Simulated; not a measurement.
# Molecular dynamics of YbPb3

input.yaml

```yaml
crystal:
  lattice:
    - [10.048215, 0.0, 0.0]
    - [0.0, 10.048215, 0.0]
    - [0.0, 0.0, 10.048215]
  atoms:
    - { symbol: Yb, position: [0.01499608, -0.00538364, 0.06827671] }
    - { symbol: Pb, position: [-0.06648788, 0.22716805, 0.2777273] }
    - { symbol: Pb, position: [0.23911956, -0.03547498, 0.21350018] }
    - { symbol: Pb, position: [0.24771564, 0.26928894, -0.02107984] }
    - { symbol: Yb, position: [-0.02668646, -0.01141083, 0.51753098] }
    - { symbol: Pb, position: [0.05082781, 0.17554657, 0.77475406] }
    - { symbol: Pb, position: [0.35648018, -0.03844517, 0.72158829] }
    - { symbol: Pb, position: [0.27608236, 0.21105834, 0.46279136] }
    - { symbol: Yb, position: [-0.11943778, 0.39632555, 0.0709131] }
    - { symbol: Pb, position: [-0.05997742, 0.72677194, 0.31003545] }
    - { symbol: Pb, position: [0.14824552, 0.40807222, 0.27813634] }
    - { symbol: Pb, position: [0.25750722, 0.7478556, -0.02103111] }
    - { symbol: Yb, position: [0.05863368, 0.58415315, 0.49128757] }
    - { symbol: Pb, position: [-0.12149439, 0.74923172, 0.74262614] }
    - { symbol: Pb, position: [0.25031929, 0.44033995, 0.71802588] }
    - { symbol: Pb, position: [0.21495159, 0.86510877, 0.49805753] }
    - { symbol: Yb, position: [0.46003821, 0.05632694, -0.03071709] }
    - { symbol: Pb, position: [0.48674205, 0.25839492, 0.27094787] }
    - { symbol: Pb, position: [0.74994566, 0.01483971, 0.23203021] }
    - { symbol: Pb, position: [0.72878569, 0.22567741, -0.08994868] }
    - { symbol: Yb, position: [0.52757693, -0.02181706, 0.41893215] }
    - { symbol: Pb, position: [0.48047864, 0.22176365, 0.68456864] }
    - { symbol: Pb, position: [0.7738456, 0.01243514, 0.72823555] }
    - { symbol: Pb, position: [0.69995288, 0.2161835, 0.46039551] }
    - { symbol: Yb, position: [0.53481007, 0.42028603, -0.00143612] }
    - { symbol: Pb, position: [0.47814837, 0.75042055, 0.19875254] }
    - { symbol: Pb, position: [0.70684474, 0.43712761, 0.26773051] }
    - { symbol: Pb, position: [0.76323341, 0.67172659, 0.03599561] }
    - { symbol: Yb, position: [0.48953492, 0.52085315, 0.45570467] }
    - { symbol: Pb, position: [0.46561613, 0.61941688, 0.78335356] }
    - { symbol: Pb, position: [0.71757529, 0.42246193, 0.71060515] }
    - { symbol: Pb, position: [0.63714954, 0.78206272, 0.59681181] }
basis:
  ecutwfc: 420.0
kpoints:
  mp_grid: { grid: [1, 1, 1] }
hamiltonian:
  xc: pbe
  dispersion: d3bj
scf:
  occupations: { method: fermi_dirac, width: 0.36 }
  lower_state_search: "off"
md:
  timestep: 2.25
  n_steps: 70
  ensemble: npt_langevin
  temperature: 2940.0
  initial_velocities: maxwell_boltzmann
  seed: 373822
  friction: 0.02
  pressure: 5.0
  fix_cell: []
```

Command:

```bash
$ dft run input.yaml --threads 4 --pin off --max-ram 10240MiB --backend cpu --events-out ev --progress --plain --runs-dir out
```

It goes on from the last frame of an earlier run, with new velocities.

Output, in part (step lines):

```
md step     0: t =     0.00 fs  T =  2848.1 K  F+E_penalty+E_count = -396123.49357378 eV  E_kin = 11.780756 eV  conserved = -396081.80542342 eV  P_inst = 8.0345 GPa  V = 1014.5344 Å³  selection 1  (26 SCF iters)
[... lines left out ...]
```

The steps, from the saved trajectory:

```csv
time (fs),T (K),potential energy less start (eV),conserved less start (meV/atom),P (GPa),volume (Å³)
0,2848,0.000,0.00,8.0,1014.5
4.5,2730,0.012,0.01,8.0,1014.9
9,2771,-0.046,0.03,7.9,1015.0
13.5,2579,-0.150,0.01,7.8,1015.3
18,2879,-0.257,0.02,7.9,1015.5
22.5,2792,-0.383,0.04,7.7,1016.5
27,3066,-0.601,0.02,7.7,1018.5
31.5,2765,-0.917,0.02,7.3,1020.9
36,3061,-1.261,0.00,7.2,1023.4
40.5,2887,-1.667,-0.01,6.8,1026.7
45,2970,-2.020,-0.02,6.6,1030.0
49.5,3394,-2.229,-0.05,6.5,1032.6
54,3399,-2.310,-0.06,6.4,1035.2
58.5,3364,-2.317,-0.04,6.3,1037.7
63,3643,-2.213,-0.05,6.4,1039.5
67.5,3594,-1.973,-0.10,6.4,1040.2
72,3110,-1.688,-0.03,6.3,1040.1
76.5,2847,-1.450,0.02,6.3,1038.7
81,2806,-1.307,0.04,6.4,1036.8
85.5,2925,-1.339,0.03,6.5,1035.6
90,3197,-1.543,0.00,6.5,1035.0
94.5,3118,-1.745,-0.01,6.4,1034.4
99,2952,-1.915,-0.01,6.2,1034.4
103.5,2574,-1.955,0.00,6.0,1034.3
108,2321,-1.957,0.02,5.9,1033.9
112.5,2446,-2.063,0.02,5.9,1033.6
117,2334,-2.219,0.02,5.7,1034.0
121.5,2502,-2.388,0.03,5.7,1035.4
126,2991,-2.597,0.02,5.7,1037.7
130.5,3319,-2.791,0.00,5.7,1039.8
135,2627,-2.900,0.02,5.2,1041.3
139.5,2631,-2.937,0.03,5.2,1042.1
144,2836,-2.993,0.01,5.3,1041.7
148.5,2943,-3.147,0.01,5.2,1041.7
153,3134,-3.276,-0.01,5.3,1041.5
157.5,3437,-3.375,-0.02,5.4,1041.9
```

All steps were run. The conserved energy stayed within 0.097 meV per atom of its start (net change -0.022 meV per atom), so the integration is sound. A run of 0.16 ps of so small a system gives no equilibrium averages. Limits of this set-up: coarse k mesh. The cell's volume went from 1015 to 1042 Å³.

Mean squared displacements from the first frame to the last, about the centre of mass, the cell's change included: Yb 0.48 Å², Pb 0.30 Å².

Last frame:

```xyz
32
Lattice="10.0429 0.2283 0.1958 0.2283 10.2328 -0.0365 0.1958 -0.0365 10.1478" Properties=species:S:1:pos:R:3
Yb -0.366 -0.769 0.525
Pb 0.240 1.904 2.980
Pb 2.788 -0.263 2.178
Pb 2.040 2.623 -0.342
Yb -0.905 -0.231 4.818
Pb 0.894 1.594 7.517
Pb 3.640 -0.859 7.237
Pb 2.636 2.135 5.131
Yb -0.732 4.132 0.467
Pb -0.003 7.362 2.460
Pb 1.751 4.335 2.815
Pb 2.969 8.120 -0.497
Yb 0.825 5.541 5.259
Pb -0.966 7.196 7.589
Pb 2.980 4.460 7.228
Pb 2.061 8.618 5.384
Yb 5.054 0.218 -0.145
Pb 5.336 2.785 2.630
Pb 7.421 0.443 2.477
Pb 7.235 2.566 -0.608
Yb 4.841 -0.287 4.116
Pb 4.895 1.991 7.561
Pb 8.475 0.222 8.007
Pb 7.547 2.543 4.798
Yb 5.424 4.809 0.501
Pb 4.978 7.480 2.044
Pb 6.951 5.352 3.007
Pb 7.409 7.211 0.060
Yb 4.691 5.058 5.114
Pb 4.709 6.241 8.162
Pb 7.373 4.585 7.263
Pb 6.683 7.927 5.811
```

Run time: 20 min on 4 threads of AMD EPYC 7R43 64-Core Processor (Zen 3), with other jobs on the host, peak memory 1.7 GiB.
